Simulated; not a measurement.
# Ta3H: from a guess to a relaxed structure

Where does this trial cell of Ta3H go when cell and atoms are let free?

Computed with an electronic-structure code (DFT PBE, scalar-relativistic, plane waves, PAW, unless a step's input says otherwise).

## (1) Starting point

The structure is tetragonal, space group I4/mmm (No. 139). The conventional cell has a = 3.885 Å, b = 3.885 Å, c = 7.851 Å, α = 90.00°, β = 90.00°, γ = 90.00°. Ta (site symmetry -4m2) has 8 Ta at 2.75 to 2.76 Å and 4 H at 2.76 Å in its first shell of neighbours. Ta (site symmetry 4/mmm) is surrounded by 4 H at 2.75 Å and 8 Ta at 2.76 Å. H (site symmetry 4/mmm) has 12 Ta at 2.75 to 2.76 Å in its first shell of neighbours.

Coordinates:

```xyz
4
Lattice="-1.9424 1.9424 3.9255 1.9424 -1.9424 3.9255 1.9424 1.9424 -3.9255" Properties=species:S:1:pos:R:3 pbc="T T T"
Ta    0.0000    1.9424    1.9628
Ta    1.9424    0.0000    1.9628
Ta    0.0000    0.0000    3.9255
H     0.0000    0.0000    0.0000
```

A structure generator made this guess: species swapped into a database cell of NiIr3 (I4/mmm, No. 139), with H on the Ni sites and Ta on the Ir sites. Lengths come from tabulated atomic sizes and are only a guess.

## (2) A first look at the guess

Input file input.yaml:

```yaml
crystal:
  lattice:
    - [-1.94236839, 1.94236839, 3.92550884]
    - [1.94236839, -1.94236839, 3.92550884]
    - [1.94236839, 1.94236839, -3.92550884]
  atoms:
    - { symbol: Ta, position: [0.75, 0.25, 0.5] }
    - { symbol: Ta, position: [0.25, 0.75, 0.5] }
    - { symbol: Ta, position: [0.5, 0.5, 0.0] }
    - { symbol: H, position: [0.0, 0.0, 0.0] }
basis:
  ecutwfc: 420
kpoints:
  mp_grid: { grid: [6, 6, 6] }
hamiltonian:
  xc: pbe
scf:
  occupations: { method: gaussian, width: 0.1 }
  lower_state_search: "off"
output:
  forces: true
  stress: true
  eigenvalues: true
```

Command:

```
$ dft run input.yaml --threads 1 --pin off --max-ram 2560MiB --backend cpu --events-out ev --progress --plain --runs-dir out
```

Output, cut to the lines that bear on the results:

```text
[...]
SCF converged after 6 iterations
Free energy (F): -29808.692644 eV
[...]
E sigma→0 (E₀):  -29808.686969 eV
Entropy (-TS):   -0.011351 eV (-2.838 meV/atom)
Fermi energy:    17.511436 eV
[...]
--- Forces (eV/Å), atoms counted from 1 ---
  atom   1  Ta     0.00000000    -0.00000000     0.00000000
  atom   2  Ta     0.00000000    -0.00000000     0.00000000
  atom   3  Ta     0.00000000     0.00000000    -0.00000000
  atom   4  H      0.00000000     0.00000000    -0.00000000
[...]
--- Stress (GPa, compression-positive) ---
       14.709771       0.000000      -0.000000
        0.000000      14.709771       0.000000
        0.000000      -0.000000      14.443830
  P = ⅓ Tr σ = 14.6211 GPa (146.211 kbar)
--- Band table (eV; the first three rows and the last of 30) ---
  k-point 0: bands = ["-49.9787", "-49.7700", "-49.6257", "-17.1522", "-16.9686", "-16.9686", "-16.4653", "-16.4653", "-16.4056", "-15.8214", "-15.8214", "-15.7061", "8.7273", "12.8092", "13.7983", "14.3132", "16.1058", "16.1058", "16.7345", "17.1459", "17.1459", "18.3869", "20.4628", "20.4638"]
[...]
```

Run time: 2.5 s. Hardware: 1 thread of Arm Neoverse V1, shared host; peak memory 0.34 GiB.

Read-out: pressure 14.6 GPa, largest force 0.00 eV/Å, gap on this mesh none (metal). A guess like this is first relaxed loosely on the coarse mesh.

## (3) A loose first relaxation

Edit input.yaml of step 2 so:

```diff
@@ -23 +23,6 @@
   eigenvalues: true
+relax:
+  adjacent_minimum: "off"
+  f_tol: 0.04
+  max_steps: 70
+  cell: { stress_tol: 0.4 }
```

Command:

```
$ dft run input.yaml --threads 1 --pin off --max-ram 2560MiB --backend cpu --events-out ev --progress --plain --runs-dir out
```

Output:

```text
Warning: RAYON_NUM_THREADS=1 ignored (pool sized by the plan → 1); use --threads N
Engine: dft, aarch64-unknown-linux-gnu
Pseudopotentials: kind: paw
Pseudopotential: Ta, paw, valence charge 13, recommended cutoff 420 eV (normal), Ta.paw
Pseudopotential: H, paw, valence charge 1, recommended cutoff 420 eV (normal), H.paw
Functional definition: PBE
  parameter kappa = 0.804
  parameter beta = 0.06672455060314922
  exchange = pbe_x(kappa = kappa, mu = beta*pi^2/3)
  correlation = pbe_c(beta = beta)
Crystal: 4 atoms, lattice volume = 59.241 Å³
Basis set: ecut = 420 eV, 1145 PW (Γ), exchange–correlation on 72×72×72 points (8 copies of the dense FFT grid, shifted against one another)
Bands: 24, of which v1, the nominal top of the filled ones, is band 20 counted from 1 (19 counted from 0)
Symmetry: 16 space group operations
Space group: I4/mmm (ITA 139), of the structure as read, at distance tolerance 3.9e-5 Å
k-points: 30 of 216
Non-local potential: Ta, projectors of the file, l = 0: 3, l = 1: 2, l = 2: 2, l = 3: 1
Non-local potential: H, projectors of the file, l = 0: 2, l = 1: 1
PAW form: soft (Blöchl's): semilocal exchange-correlation on the pseudo side does not see the compensation charge
PAW one-centre angular grid: Ta, 590 points (default); XC on 64 Gauss nodes
PAW one-centre angular grid: H, 110 points (default); XC on 64 Gauss nodes
Initial density: superposition of atomic densities (neutral atoms: chi_scale 0, normalization atom), corrected by the library's trained network
Initial wavefunctions: pseudopotential atomic-orbital guess
Functional: x = pbe(κ = 0.804, μ = 0.2195149727645171), c = pbe(β = 0.06672455060314922)
SCF iter   1: F=—  HF=-29808.695133 eV  |F-HF|=—  |Δ(HF+E_count)|=         —  Δρ=5.03e-3  dr2=1.37e-2  ethr=1.77e-3  ⟨swp⟩=4.2  Hψ=3080  notcnv=0
preconditioner: auto → Kerker (q_TF=auto, 2.555 Å⁻¹)  [metal: Δε(μ)=0.038 eV  Ē_g=4.119 eV  σ=0.100 eV  W_gap=0.21  n_scr=14 (ndim 8)  ℏωp=19.3 eV  f_vac=0.000  D(μ)=2.24/eV (n_scr^D=14)]
SCF iter   2: F=—  HF=-29808.693128 eV  |F-HF|=—  |Δ(HF+E_count)|=   2.01e-3  Δρ=2.67e-3  dr2=2.92e-3  ethr=3.42e-5  ⟨swp⟩=1.1  Hψ=965  notcnv=0
SCF iter   3: F=—  HF=-29808.692694 eV  |F-HF|=—  |Δ(HF+E_count)|=   4.34e-4  Δρ=7.28e-4  dr2=3.28e-4  ethr=7.29e-6  ⟨swp⟩=2.4  Hψ=1074  notcnv=0
SCF iter   4: F=—  HF=-29808.692646 eV  |F-HF|=—  |Δ(HF+E_count)|=   4.80e-5  Δρ=1.47e-4  dr2=9.92e-6  ethr=8.20e-7  ⟨swp⟩=2.0  Hψ=903  notcnv=0
SCF iter   5: F=—  HF=-29808.692644 eV  |F-HF|=—  |Δ(HF+E_count)|=   1.84e-6  Δρ=1.91e-5  dr2=1.43e-7  ethr=2.48e-8  ⟨swp⟩=2.0  Hψ=936  notcnv=0
SCF iter   6: F=-29808.692644 eV  HF=-29808.692644 eV  |F-HF|=3.71e-10  |Δ(HF+E_count)|=   2.90e-8  Δρ=3.79e-6  dr2=6.69e-9  ethr=2.50e-10  ⟨swp⟩=5.2  Hψ=2763  notcnv=0
SCF 1 converged in 6 iterations: F = -29808.692644 eV  dr2 = 6.69e-9
relax step   1: F+E_penalty+E_count = -29808.69264409 eV  Δ(F+E_penalty+E_count) = +0.000e0 eV  max|allowed force component| = 1.041e-17 eV/Å  Δτ_max = 0.0000 Å  P = +14.621 GPa  Ω = 59.241 Å³  (6 SCF iters, dr2 threshold 1.00e-7 eV, accepted)
Crystal: 4 atoms, lattice volume = 68.283 Å³
Basis set: ecut = 420 eV, 1329 PW (Γ), exchange–correlation on 72×72×72 points (8 copies of the dense FFT grid, shifted against one another)
Initial density: handed on by an earlier stage of this run
Initial wavefunctions: those handed on with the density
iter 1 solved again at ethr=2.88e-4 eV; its pass at ethr=3.10e-3 eV (dr2=1.15e-1 eV) is discarded
SCF iter   1: F=—  HF=-29808.828424 eV  |F-HF|=—  |Δ(HF+E_count)|=         —  Δρ=8.14e-3  dr2=1.15e-1  ethr=2.88e-4  ⟨swp⟩=1.0  Hψ=4546  notcnv=0
preconditioner: auto → Kerker (q_TF=auto, 2.496 Å⁻¹)  [metal: Δε(μ)=0.026 eV  Ē_g=3.617 eV  σ=0.100 eV  W_gap=0.15  n_scr=14 (ndim 8)  ℏωp=18.0 eV  f_vac=0.000  D(μ)=3.29/eV (n_scr^D=30)]
SCF iter   2: F=—  HF=-29808.812294 eV  |F-HF|=—  |Δ(HF+E_count)|=   1.61e-2  Δρ=4.88e-3  dr2=4.49e-2  ethr=2.87e-4  ⟨swp⟩=1.4  Hψ=732  notcnv=0
SCF iter   3: F=—  HF=-29808.799566 eV  |F-HF|=—  |Δ(HF+E_count)|=   1.27e-2  Δρ=9.69e-4  dr2=9.14e-4  ethr=1.12e-4  ⟨swp⟩=2.0  Hψ=957  notcnv=0
SCF iter   4: F=—  HF=-29808.799474 eV  |F-HF|=—  |Δ(HF+E_count)|=   9.28e-5  Δρ=2.69e-4  dr2=6.06e-5  ethr=2.28e-6  ⟨swp⟩=2.0  Hψ=1075  notcnv=0
SCF iter   5: F=—  HF=-29808.799468 eV  |F-HF|=—  |Δ(HF+E_count)|=   5.15e-6  Δρ=4.27e-5  dr2=1.20e-6  ethr=1.52e-7  ⟨swp⟩=2.0  Hψ=949  notcnv=0
SCF iter   6: F=-29808.799469 eV  HF=-29808.799469 eV  |F-HF|=5.04e-9  |Δ(HF+E_count)|=   6.76e-8  Δρ=5.95e-6  dr2=2.69e-8  ethr=1.00e-9  ⟨swp⟩=6.3  Hψ=2975  notcnv=0
SCF 2 converged in 6 iterations: F = -29808.799469 eV  dr2 = 2.69e-8
relax step   2: F+E_penalty+E_count = -29808.79946852 eV  Δ(F+E_penalty+E_count) = -1.068e-1 eV  max|allowed force component| = 1.735e-18 eV/Å  Δτ_max = 0.0000 Å  P = -8.126 GPa  Ω = 68.283 Å³  energy of the carried Pulay correction = -3.994e-3 eV  (6 SCF iters, dr2 threshold 4.00e-7 eV, accepted)
Crystal: 4 atoms, lattice volume = 64.753 Å³
Basis set: ecut = 420 eV, 1265 PW (Γ), exchange–correlation on 72×72×72 points (8 copies of the dense FFT grid, shifted against one another)
iter 1 solved again at ethr=2.98e-5 eV; its pass at ethr=3.10e-3 eV (dr2=1.19e-2 eV) is discarded
SCF iter   1: F=—  HF=-29808.908642 eV  |F-HF|=—  |Δ(HF+E_count)|=         —  Δρ=2.82e-3  dr2=1.21e-2  ethr=2.98e-5  ⟨swp⟩=1.0  Hψ=4065  notcnv=0
preconditioner: auto → Kerker (q_TF=auto, 2.518 Å⁻¹)  [metal: Δε(μ)=0.054 eV  Ē_g=3.788 eV  σ=0.100 eV  W_gap=0.29  n_scr=14 (ndim 8)  ℏωp=18.5 eV  f_vac=0.000  D(μ)=2.46/eV (n_scr^D=14)]
SCF iter   2: F=—  HF=-29808.906871 eV  |F-HF|=—  |Δ(HF+E_count)|=   1.77e-3  Δρ=1.69e-3  dr2=4.77e-3  ethr=2.98e-5  ⟨swp⟩=1.5  Hψ=739  notcnv=0
SCF iter   3: F=—  HF=-29808.905499 eV  |F-HF|=—  |Δ(HF+E_count)|=   1.37e-3  Δρ=3.46e-4  dr2=8.64e-5  ethr=1.19e-5  ⟨swp⟩=2.0  Hψ=947  notcnv=0
SCF iter   4: F=—  HF=-29808.905496 eV  |F-HF|=—  |Δ(HF+E_count)|=   2.44e-6  Δρ=7.01e-5  dr2=2.02e-6  ethr=2.16e-7  ⟨swp⟩=2.0  Hψ=951  notcnv=0
iter 5 did not close the SCF: its close was put off for the readings that it lacked (scf_convergence_deferred on its scf_iter line)
SCF iter   5: F=-29808.905497 eV  HF=-29808.905497 eV  |F-HF|=1.75e-8  |Δ(HF+E_count)|=   5.78e-7  Δρ=8.75e-6  dr2=3.31e-8  ethr=5.05e-9  ⟨swp⟩=2.0  Hψ=921  notcnv=0
SCF iter   6: F=-29808.905497 eV  HF=-29808.905497 eV  |F-HF|=1.46e-10  |Δ(HF+E_count)|=   2.52e-8  Δρ=1.24e-6  dr2=6.88e-10  ethr=8.28e-11  ⟨swp⟩=2.5  Hψ=2460  notcnv=0
SCF 3 converged in 6 iterations: F = -29808.905497 eV  dr2 = 6.88e-10
relax step   3: F+E_penalty+E_count = -29808.90549707 eV  Δ(F+E_penalty+E_count) = -1.060e-1 eV  max|allowed force component| = 3.469e-18 eV/Å  Δτ_max = 0.0000 Å  P = -1.034 GPa  Ω = 64.753 Å³  energy of the carried Pulay correction = -2.505e-3 eV  (6 SCF iters, dr2 threshold 4.00e-7 eV, accepted)
Crystal: 4 atoms, lattice volume = 64.268 Å³
Basis set: ecut = 420 eV, 1249 PW (Γ), exchange–correlation on 72×72×72 points (8 copies of the dense FFT grid, shifted against one another)
iter 1 solved again at ethr=8.60e-7 eV; its pass at ethr=3.10e-3 eV (dr2=3.44e-4 eV) is discarded
SCF iter   1: F=—  HF=-29808.907292 eV  |F-HF|=—  |Δ(HF+E_count)|=         —  Δρ=4.77e-4  dr2=3.29e-4  ethr=8.60e-7  ⟨swp⟩=2.0  Hψ=3776  notcnv=0
preconditioner: auto → Kerker (q_TF=auto, 2.521 Å⁻¹)  [metal: Δε(μ)=0.036 eV  Ē_g=3.818 eV  σ=0.100 eV  W_gap=0.20  n_scr=14 (ndim 8)  ℏωp=18.5 eV  f_vac=0.000  D(μ)=2.36/eV (n_scr^D=14)]
SCF iter   2: F=—  HF=-29808.907243 eV  |F-HF|=—  |Δ(HF+E_count)|=   4.85e-5  Δρ=2.72e-4  dr2=1.15e-4  ethr=8.22e-7  ⟨swp⟩=1.5  Hψ=748  notcnv=0
SCF iter   3: F=—  HF=-29808.907210 eV  |F-HF|=—  |Δ(HF+E_count)|=   3.26e-5  Δρ=5.88e-5  dr2=3.96e-6  ethr=2.89e-7  ⟨swp⟩=2.0  Hψ=941  notcnv=0
iter 4 did not close the SCF: its close was put off for the readings that it lacked (scf_convergence_deferred on its scf_iter line)
SCF iter   4: F=-29808.907210 eV  HF=-29808.907210 eV  |F-HF|=4.26e-8  |Δ(HF+E_count)|=   8.07e-7  Δρ=1.71e-5  dr2=1.55e-7  ethr=9.90e-9  ⟨swp⟩=2.0  Hψ=942  notcnv=0
iter 5 did not close the SCF: its close was put off for the readings that it lacked (scf_convergence_deferred on its scf_iter line)
SCF iter   5: F=-29808.907210 eV  HF=-29808.907210 eV  |F-HF|=7.71e-10  |Δ(HF+E_count)|=   1.08e-8  Δρ=1.87e-6  dr2=1.30e-9  ethr=3.88e-10  ⟨swp⟩=2.0  Hψ=950  notcnv=0
SCF iter   6: F=-29808.907210 eV  HF=-29808.907210 eV  |F-HF|=7.28e-12  |Δ(HF+E_count)|=  8.88e-10  Δρ=2.72e-7  dr2=3.70e-11  ethr=3.24e-12  ⟨swp⟩=1.1  Hψ=1858  notcnv=0
SCF 4 converged in 6 iterations: F = -29808.907210 eV  dr2 = 3.70e-11
relax step   4: F+E_penalty+E_count = -29808.90720970 eV  Δ(F+E_penalty+E_count) = -1.713e-3 eV  max|allowed force component| = 1.453e-17 eV/Å  Δτ_max = 0.0000 Å  P = +0.101 GPa  Ω = 64.268 Å³  energy of the carried Pulay correction = -2.294e-3 eV  (6 SCF iters, dr2 threshold 4.00e-7 eV, accepted)
Initial wavefunctions: pseudopotential atomic-orbital guess (no wavefunctions were taken with the density)
iter 1 solved again at ethr=2.76e-8 eV; its pass at ethr=3.10e-3 eV (dr2=1.10e-5 eV) is discarded
SCF iter   1: F=—  HF=-29808.909742 eV  |F-HF|=—  |Δ(HF+E_count)|=         —  Δρ=5.19e-4  dr2=5.94e-6  ethr=2.76e-8  ⟨swp⟩=3.1  Hψ=5142  notcnv=0
preconditioner: auto → Kerker (q_TF=auto, 2.521 Å⁻¹)  [metal: Δε(μ)=0.034 eV  Ē_g=3.818 eV  σ=0.100 eV  W_gap=0.19  n_scr=14 (ndim 8)  ℏωp=18.5 eV  f_vac=0.000  D(μ)=2.36/eV (n_scr^D=14)]
SCF iter   2: F=—  HF=-29808.910042 eV  |F-HF|=—  |Δ(HF+E_count)|=   3.00e-4  Δρ=2.65e-4  dr2=1.60e-6  ethr=1.49e-8  ⟨swp⟩=1.3  Hψ=730  notcnv=0
SCF iter   3: F=—  HF=-29808.910146 eV  |F-HF|=—  |Δ(HF+E_count)|=   1.03e-4  Δρ=3.36e-6  dr2=1.45e-9  ethr=6.40e-12  ⟨swp⟩=5.0  Hψ=3655  notcnv=0
iter 4 did not close the SCF: its close was put off for the readings that it lacked (scf_convergence_deferred on its scf_iter line)
SCF iter   4: F=-29808.910146 eV  HF=-29808.910146 eV  |F-HF|=9.46e-11  |Δ(HF+E_count)|=   6.46e-9  Δρ=7.10e-7  dr2=1.80e-10  ethr=3.63e-12  ⟨swp⟩=2.0  Hψ=921  notcnv=0
iter 5 did not close the SCF: its close was put off for the readings that it lacked (scf_convergence_deferred on its scf_iter line)
SCF iter   5: F=-29808.910146 eV  HF=-29808.910146 eV  |F-HF|=7.28e-12  |Δ(HF+E_count)|=  1.20e-10  Δρ=1.66e-7  dr2=1.62e-11  ethr=1.00e-12  ⟨swp⟩=1.5  Hψ=734  notcnv=0
SCF iter   6: F=-29808.910146 eV  HF=-29808.910146 eV  |F-HF|=1.09e-11  |Δ(HF+E_count)|=  7.28e-12  Δρ=2.09e-8  dr2=3.31e-13  ethr=1.00e-12  ⟨swp⟩=2.0  Hψ=1778  notcnv=0
SCF 5 converged in 6 iterations: F = -29808.910146 eV  dr2 = 3.31e-13
relax step   5: F+E_penalty+E_count = -29808.91014560 eV  Δ(F+E_penalty+E_count) = -2.936e-3 eV  max|allowed force component| = 2.038e-17 eV/Å  Δτ_max = 0.0000 Å  P = +0.141 GPa  Ω = 64.268 Å³  stress off target by 1.76e-1 GPa  SCF on the basis re-selected at this cell (its energy is not comparable with the rows above)  (6 SCF iters)
basis re-selected at this cell: Δ(F+E_penalty+E_count) = -2.936e-3 eV, ΔP = +0.040 GPa vs the last step (what re-selecting the basis moved, of the pressure what is left beyond the Pulay correction that the steps carried, after the strain that the cell walked since its last selection, with what the two solves' SCF thresholds leave and, on support functions, any second-order correction that the steps lacked; it is no measure of the basis error at this ecutwfc). This SCF's stress stands 1.76e-1 GPa from its target on what of the cell is left free (relax.cell.stress_tol is 4.00e-1 GPa) and its largest allowed force component is 2.04e-17 eV/Å (relax.f_tol is 4.00e-2 eV/Å): within both
SCF converged after 6 iterations
Free energy (F): -29808.910146 eV
Harris-Foulkes:  -29808.910146 eV  (|F-HF|=1.09e-11)
Internal energy: -29808.898326 eV  (E = F + TS)
E sigma→0 (E₀):  -29808.904236 eV
Entropy (-TS):   -0.011820 eV (-2.955 meV/atom)
Fermi energy:    15.939144 eV
--- Per-component energies (eV) ---
  E_band       = -422.282625
  E_kinetic    = 1107.228734
  E_local      = -2123.008433  (includes V_loc(G=0)·N_el)
  E_nonlocal   = 47.913630
  E_hartree    = 752.376250
  E_xc         = -661.447488
  E_vxc        = -620.024588  (∫ρ·V_xc dr)
  E_paw        = -25190.379446  (= ΣΔE_a)
  E_vpaw       = -339.144104  (= ΣTr[D̂ρ^β])
  E_aug_tail   = -0.000390  (compensation charges beyond the density's cutoff)
  E_ewald      = -3741.581184
  E_smearing   = -0.011820  (= −TS)
  E_closure    = -0.000000  (closes the sum)
  Σ components = -29808.910146   (vs F -29808.910146, Δ=0.00e0)
--- Forces (eV/Å), atoms counted from 1 ---
  atom   1  Ta     0.00000000    -0.00000000     0.00000000
  atom   2  Ta     0.00000000     0.00000000     0.00000000
  atom   3  Ta     0.00000000     0.00000000    -0.00000000
  atom   4  H      0.00000000     0.00000000     0.00000000
  max |Σ_I F_I| component: 1.56e-17 eV/Å
--- Stress (GPa, compression-positive) ---
        0.176199      -0.000000       0.000000
       -0.000000       0.176199       0.000000
        0.000000       0.000000       0.069824
  P = ⅓ Tr σ = 0.1407 GPa (1.407 kbar)
--- Band table (eV; the first three rows and the last of 30) ---
  k-point 0: bands = ["-51.7073", "-51.5667", "-51.4069", "-18.6952", "-18.5552", "-18.5552", "-18.1604", "-18.1604", "-18.1534", "-17.6631", "-17.6631", "-17.5324", "7.5444", "11.6701", "12.6324", "13.0807", "14.6644", "14.6644", "15.2416", "15.5627", "15.5627", "16.6535", "18.6204", "18.6897"]
  k-point 1: bands = ["-51.6882", "-51.5813", "-51.4113", "-18.7454", "-18.4910", "-18.3807", "-18.3477", "-18.2090", "-17.9544", "-17.8588", "-17.6465", "-17.5524", "8.2661", "12.0663", "13.2815", "13.2854", "13.7897", "14.8166", "15.2259", "15.4995", "15.5298", "17.3805", "17.6276", "18.5458"]
  k-point 2: bands = ["-51.6475", "-51.6104", "-51.4224", "-18.8455", "-18.5625", "-18.4824", "-18.3339", "-18.0503", "-17.9140", "-17.7931", "-17.6345", "-17.6204", "9.9584", "11.4257", "13.0205", "13.8377", "14.3415", "14.7605", "15.2672", "16.1385", "16.2072", "16.5458", "16.8964", "18.1658"]
  k-point 29: bands = ["-51.6844", "-51.5672", "-51.4307", "-18.7143", "-18.7143", "-18.3585", "-18.1290", "-17.9218", "-17.8836", "-17.8836", "-17.7698", "-17.7698", "9.9201", "10.4239", "11.4804", "12.9785", "13.2583", "13.2583", "13.5988", "16.8451", "17.4130", "18.3850", "18.7870", "18.7870"]
--- Relaxed structure (4 steps of the walk, 4 accepted, 1 SCFs on fresh bases) ---
  F+E_penalty+E_count = -29808.91014560 eV   max|allowed force component| = 2.038e-17 eV/Å   (the final SCF, on the basis selected at the relaxed cell)
  cell:  # Å, volume = 64.2678 Å³
    - [-1.9986808200872368, 1.9986808200872368, 4.022044642054344]
    - [1.9986808200872368, -1.9986808200872368, 4.022044642054344]
    - [1.9986808200872368, 1.9986808200872368, -4.022044642054344]
  atoms:
    - { symbol: Ta, position: [0.7500000000000001, 0.25000000000000006, 0.5000000000000001] }
    - { symbol: Ta, position: [0.25000000000000006, 0.7500000000000001, 0.5000000000000001] }
    - { symbol: Ta, position: [0.5, 0.5, 1.1174156151492311e-34] }
    - { symbol: H, position: [1.713293953424726e-34, 1.994100303852176e-34, 2.7305996834669256e-35] }
```

Wall time 13 s (1 thread of Arm Neoverse V1, shared host); peak memory 0.35 GiB.

Step by step:

| step | E - E(step 1) (eV/cell) | largest force component (eV/Å) | pressure (GPa) | volume (Å³) |
| --- | --- | --- | --- | --- |
| 1 | 0.0000 | 0.0000 | 14.62 | 59.24 |
| 2 | -0.1068 | 0.0000 | -8.13 | 68.28 |
| 3 | -0.2129 | 0.0000 | -1.03 | 64.75 |
| 4 | -0.2146 | 0.0000 | 0.10 | 64.27 |
| 5 | -0.2175 | 0.0000 | 0.14 | 64.27 |

Step 1 is the start. Step 5 repeats the geometry before it on a plane-wave basis chosen anew for that cell, so its energy need not be comparable with the rows above.

Lengths and angles in the start's conventional setting:

|  | before | after | change |
| --- | --- | --- | --- |
| a (Å) | 3.885 | 3.997 | +2.9 % |
| b (Å) | 3.885 | 3.997 | +2.9 % |
| c (Å) | 7.851 | 8.044 | +2.5 % |
| volume (Å³/atom) | 14.81 | 16.07 | +8.5 % |
| shortest distance (Å) | 2.747 | 2.827 | +2.9 % |
| space group (0.01 Å) | I4/mmm | I4/mmm | same |

Forces and stress were held to the start's 16 operations: a distortion of lower symmetry was not tested.

[end of part 1 of 2]
